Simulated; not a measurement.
# GeNH₂ (doublet): correlated methods under varied settings

Aim: run GeNH₂ (doublet) at one geometry under a spread of methods and options, and see what each costs and gives.

The runs use an electronic-structure code, Gaussian basis; the settings change from run to run.

23 further runs of the same task are left out: 6 that didn't finish, 17 set aside as unsound or not needed.

## (1) The geometry

The geometry is a PBE0/def2-TZVP stationary point (not a proven minimum) of the parent state, kept for this charge and spin. No spin-orbit coupling is included. The filled d shell of Ge may be among the frozen orbitals whatever the setting's name suggests; the logs give the count.

4 atoms, charge 0, spin multiplicity 2.

Atoms are counted from 1 here; the program's logs count them from 0.

Bond lengths: Ge1–N2 2.315 Å, N2–H3 1.021 Å, N2–H4 1.021 Å. Angles: Ge1–N2–H3 125.6°, Ge1–N2–H4 125.6°, H3–N2–H4 108.9°.

As a file:

```csv
atom,x (Å),y (Å),z (Å)
Ge1,0.0000,0.0000,0.4319
N2,0.0000,0.0000,-1.8834
H3,0.0000,0.8309,-2.4773
H4,0.0000,-0.8309,-2.4773
```

## (2) CISD/cc-pVDZ

Input file in.yaml:

```yaml
crystal:
  periodic: [false, false, false]
  atoms:
    - {symbol: Ge, position_ang: [0.000000, 0.000000, 0.431903]}
    - {symbol: N, position_ang: [0.000000, 0.000000, -1.883353]}
    - {symbol: H, position_ang: [0.000000, 0.830871, -2.477269]}
    - {symbol: H, position_ang: [0.000000, -0.830871, -2.477269]}
basis:
  gaussian: {orbitals: cc-pVDZ}
magnetization: {spin_polarized: false, initial_magnetization: 1}
correlation: {active_space: {ras: {orbitals: [5, 1, 30], electrons: 11, max_holes: 2, max_particles: 2}, fixed_orbitals: true}}
accuracy: high
```

Started as:

```sh
> dft run in.yaml --threads 1 --pin off --events-out ev --progress --plain --max-ram 2393MiB
```

The program printed:

```text
Functional definition: HF
  name "HF"
  cite "Fock, Z. Phys. 61, 126 (1930) doi:10.1007/BF01340294"
  parent pbe
  exchange = exact_x
  correlation = 0
1041 factors; integrals over basis functions are off by at most 4.4e-9 eV
mean field evaluation 1: about -57980.7223 eV, gradient 3.5e1 eV
mean field evaluation 2: about -57980.7485 eV, gradient 3.5e1 eV
mean field evaluation 4: about -57983.9702 eV, gradient 2.7e0 eV
mean field evaluation 8: about -57984.0118 eV, gradient 2.5e-1 eV
mean field evaluation 16: about -57984.0132 eV, gradient 1.1e-7 eV
mean field evaluation 32: about -57982.3554 eV, gradient 1.4e-8 eV
mean field evaluation 64: about -57983.8087 eV, gradient 7.4e-1 eV
mean field evaluation 96: about -57982.3554 eV, gradient 1.4e-3 eV
mean field evaluation 128: about -57983.5902 eV, gradient 6.5e-2 eV
mean field -57984.01323826 eV, -2130.8731835304 hartree, gradient 8.0e-9 eV, S^2 0.750000; 11 other end points of the search recorded, 0 dependent functions left out
reference -57984.01323826 eV, -2130.8731835304 hartree; 21, 20 occupied and 30, 31 virtual orbitals, 1041 factors
state -57990.74984577 eV, -2131.1207492900 hartree
Total energy: -57990.74984577 eV, -2131.1207492900 hartree
```

Wall time 9.5 s (1 thread of Intel Xeon Platinum 8259CL at 2.50GHz, shared host).

From the report: 15,794 determinants.

## (3) CASSCF(7,6)/cc-pVDZ

in.yaml: that of step 2 with these lines changed.

```diff
@@ -10,3 +10,3 @@
 magnetization: {spin_polarized: false, initial_magnetization: 1}
-correlation: {active_space: {ras: {orbitals: [5, 1, 30], electrons: 11, max_holes: 2, max_particles: 2}, fixed_orbitals: true}}
+correlation: {active_space: {window: {electrons: 7, orbitals: 6}, states: [{multiplicity: 2, weights: [1, 1]}], root: 1}}
 accuracy: high
```

Same command.

The program printed:

```text
Functional definition: HF
  name "HF"
  cite "Fock, Z. Phys. 61, 126 (1930) doi:10.1007/BF01340294"
  parent pbe
  exchange = exact_x
  correlation = 0
1041 factors; integrals over basis functions are off by at most 4.4e-9 eV
mean field evaluation 1: about -57980.7223 eV, gradient 3.5e1 eV
mean field evaluation 2: about -57980.7485 eV, gradient 3.5e1 eV
mean field evaluation 4: about -57983.9702 eV, gradient 2.7e0 eV
mean field evaluation 8: about -57984.0118 eV, gradient 2.5e-1 eV
mean field evaluation 16: about -57984.0132 eV, gradient 1.1e-7 eV
mean field evaluation 32: about -57982.3554 eV, gradient 1.4e-8 eV
mean field evaluation 64: about -57983.8087 eV, gradient 7.4e-1 eV
mean field evaluation 96: about -57982.3554 eV, gradient 1.4e-3 eV
mean field evaluation 128: about -57983.5902 eV, gradient 6.5e-2 eV
mean field -57984.01323826 eV, -2130.8731835304 hartree, gradient 8.0e-9 eV, S^2 0.750000; 11 other end points of the search recorded, 0 dependent functions left out
reference -57984.01323826 eV, -2130.8731835304 hartree; 21, 20 occupied and 30, 31 virtual orbitals, 1041 factors
state -57985.43756766 eV, -2130.9255266701 hartree
state -57984.61898574 eV, -2130.8954443394 hartree
Total energy: -57984.61898574 eV, -2130.8954443394 hartree
```

Run time: 10 s. Hardware: 1 thread of Intel Xeon Platinum 8259CL at 2.50GHz, shared host.

From the report: 300 determinants; active occupations (of the averaged states) 1.98, 1.94, 1.93, 0.57, 0.52, 0.07.

## (4) NEVPT4(SD)(3,5)/STO-3G

in.yaml: that of step 3 with these lines changed.

```diff
@@ -8,5 +8,6 @@
 basis:
-  gaussian: {orbitals: cc-pVDZ}
+  gaussian: {orbitals: STO-3G}
 magnetization: {spin_polarized: false, initial_magnetization: 1}
-correlation: {active_space: {window: {electrons: 7, orbitals: 6}, states: [{multiplicity: 2, weights: [1, 1]}], root: 1}}
+correlation: {method: fic_nevpt4_sd, electrons: valence, active_space: {window: {electrons: 3, orbitals: 5}}}
 accuracy: high
+scf: {lower_state_search: full}
```

The command is unchanged.

The program printed:

```text
Functional definition: HF
  name "HF"
  cite "Fock, Z. Phys. 61, 126 (1930) doi:10.1007/BF01340294"
  parent pbe
  exchange = exact_x
  correlation = 0
328 factors; integrals over basis functions are off by at most 1.7e-8 eV
mean field evaluation 1: about -57318.5813 eV, gradient 2.2e1 eV
mean field evaluation 2: about -57318.6371 eV, gradient 2.2e1 eV
mean field evaluation 4: about -57320.5520 eV, gradient 1.6e0 eV
mean field evaluation 8: about -57320.5841 eV, gradient 3.8e-2 eV
mean field evaluation 16: about -57318.2389 eV, gradient 4.1e0 eV
mean field evaluation 32: about -57320.2996 eV, gradient 1.3e-6 eV
mean field evaluation 64: about -57320.5837 eV, gradient 1.6e-1 eV
mean field evaluation 96: about -57276.0273 eV, gradient 1.8e1 eV
mean field evaluation 128: about -57302.8942 eV, gradient 1.1e1 eV
mean field evaluation 160: about -57311.4711 eV, gradient 3.4e1 eV
mean field -57320.58415656 eV, -2106.4926144662 hartree, gradient 1.2e-8 eV, S^2 0.750000; 15 other end points of the search recorded, 0 dependent functions left out
reference -57320.58415656 eV, -2106.4926144662 hartree; 21, 20 occupied and 4, 5 virtual orbitals, 328 factors
state -57321.26055871 eV, -2106.5174717868 hartree
state -57321.26055871 eV, -2106.5174717868 hartree; corrected -57323.14811535 eV, -2106.5868382139 hartree
state -57320.89896076 eV, -2106.5041833071 hartree
state -57320.89896076 eV, -2106.5041833071 hartree; corrected -57322.90392109 eV, -2106.5778642404 hartree
state -57321.26055871 eV, -2106.5174717868 hartree; corrected -57323.14811535 eV, -2106.5868382139 hartree
Total energy: -57323.14811535 eV, -2106.5868382139 hartree
```

Run time: 6.5 s. Hardware: 1 thread of Intel Xeon Platinum 8259CL at 2.50GHz, shared host.

From the report: 26 determinants; active occupations 1.94, 1.00, 0.06, 0.00, 0.00.

## (5) CCSD(T) on ROHF/cc-pVDZ

Input file in.yaml:

```yaml
crystal:
  periodic: [false, false, false]
  atoms:
    - {symbol: Ge, position_ang: [0.000000, 0.000000, 0.431903]}
    - {symbol: N, position_ang: [0.000000, 0.000000, -1.883353]}
    - {symbol: H, position_ang: [0.000000, 0.830871, -2.477269]}
    - {symbol: H, position_ang: [0.000000, -0.830871, -2.477269]}
basis:
  gaussian: {orbitals: cc-pVDZ}
magnetization: {spin_polarized: false, initial_magnetization: 1}
correlation: {method: ccsd_t, electrons: outside_noble_gas, diis_vectors: 12}
scf: {omitted_lower_state_checks: [cluster_reference]}
output: {forces: true}
```

Launched as before.

The program printed:

```text
Functional definition: HF
  name "HF"
  cite "Fock, Z. Phys. 61, 126 (1930) doi:10.1007/BF01340294"
  parent pbe
  exchange = exact_x
  correlation = 0
these checks for a lower state are left out or cut short: cluster_reference
553 factors; integrals over basis functions are off by at most 1.2e-3 eV
mean field evaluation 1: about -57980.7444 eV, gradient 3.5e1 eV
mean field evaluation 2: about -57980.7450 eV, gradient 3.5e1 eV
mean field evaluation 4: about -57983.9737 eV, gradient 2.7e0 eV
mean field evaluation 8: about -57984.0132 eV, gradient 6.8e-3 eV
mean field evaluation 16: about -57982.3553 eV, gradient 1.3e-2 eV
mean field evaluation 32: about -57983.3815 eV, gradient 2.2e0 eV
mean field evaluation 64: about -57982.3553 eV, gradient 2.9e-6 eV
mean field evaluation 96: about -57983.5936 eV, gradient 2.7e-3 eV
mean field -57984.01316879 eV, -2130.8731809771 hartree, gradient 4.9e-6 eV, S^2 0.750000; 11 other end points of the search recorded, 0 dependent functions left out
15 core orbitals not correlated: weight in the atoms' cores, before any rotation towards them, 1.000 or more for the frozen orbitals, at most 0.000 for the correlated occupied ones
reference -57984.01316879 eV, -2130.8731809771 hartree; 6, 5 occupied and 30, 31 virtual orbitals, 553 factors
second order -6.67371974 eV of doubles, -0.05700525 eV of singles
cycle   1  -6.95143004 eV  change   -2.2e-1 eV  update   1.3e-1
cycle   2  -7.22162069 eV  change   -2.7e-1 eV  update   5.6e-2
cycle   3  -7.37199718 eV  change   -1.5e-1 eV  update   4.5e-2
cycle   4  -7.38483513 eV  change   -1.3e-2 eV  update   2.2e-2
cycle   5  -7.38467693 eV  change    1.6e-4 eV  update   1.3e-2
cycle   6  -7.38892266 eV  change   -4.2e-3 eV  update   5.1e-3
cycle   7  -7.38847697 eV  change    4.5e-4 eV  update   2.3e-3
cycle   8  -7.38963948 eV  change   -1.2e-3 eV  update   1.3e-3
cycle   9  -7.39014003 eV  change   -5.0e-4 eV  update   8.5e-4
cycle  10  -7.39005787 eV  change    8.2e-5 eV  update   5.2e-4
cycle  11  -7.39018927 eV  change   -1.3e-4 eV  update   2.0e-4
cycle  12  -7.39024390 eV  change   -5.5e-5 eV  update   8.0e-5
cycle  13  -7.39020760 eV  change    3.6e-5 eV  update   2.9e-5
cycle  14  -7.39021198 eV  change   -4.4e-6 eV  update   1.2e-5
cycle  15  -7.39021729 eV  change   -5.3e-6 eV  update   4.7e-6
cycle  16  -7.39021648 eV  change    8.1e-7 eV  update   1.7e-6
cycle  17  -7.39021702 eV  change   -5.4e-7 eV  update   8.6e-7
cycle  18  -7.39021685 eV  change    1.7e-7 eV  update   3.2e-7
cycle  19  -7.39021665 eV  change    2.0e-7 eV  update   1.6e-7
perturbative correction -0.33276520 eV, -0.0122288954 hartree
the calculation of the forces begins
Total energy: -57991.73615063 eV, -2131.1569953251 hartree
Atom 0 at     0.000000     0.000000     0.431903 Å, force    -0.000000    -0.000000    -3.755469 eV/Å
Atom 1 at     0.000000     0.000000    -1.883353 Å, force     0.000000    -0.000000     3.454397 eV/Å
Atom 2 at     0.000000     0.830871    -2.477269 Å, force     0.000000     0.261689     0.150536 eV/Å
Atom 3 at     0.000000    -0.830871    -2.477269 Å, force     0.000000    -0.261689     0.150536 eV/Å
Dipole moment:     0.000000     0.000000    -0.092050 e Å
Checks for a lower state left out: cluster_reference
```

It took 8.5 s on 1 thread of Intel Xeon Platinum 8259CL at 2.50GHz, shared host.

From the report: correlation -7.7230 eV; T1 0.052; largest double amplitude 0.09.

(Continued in part 2 of 2.)
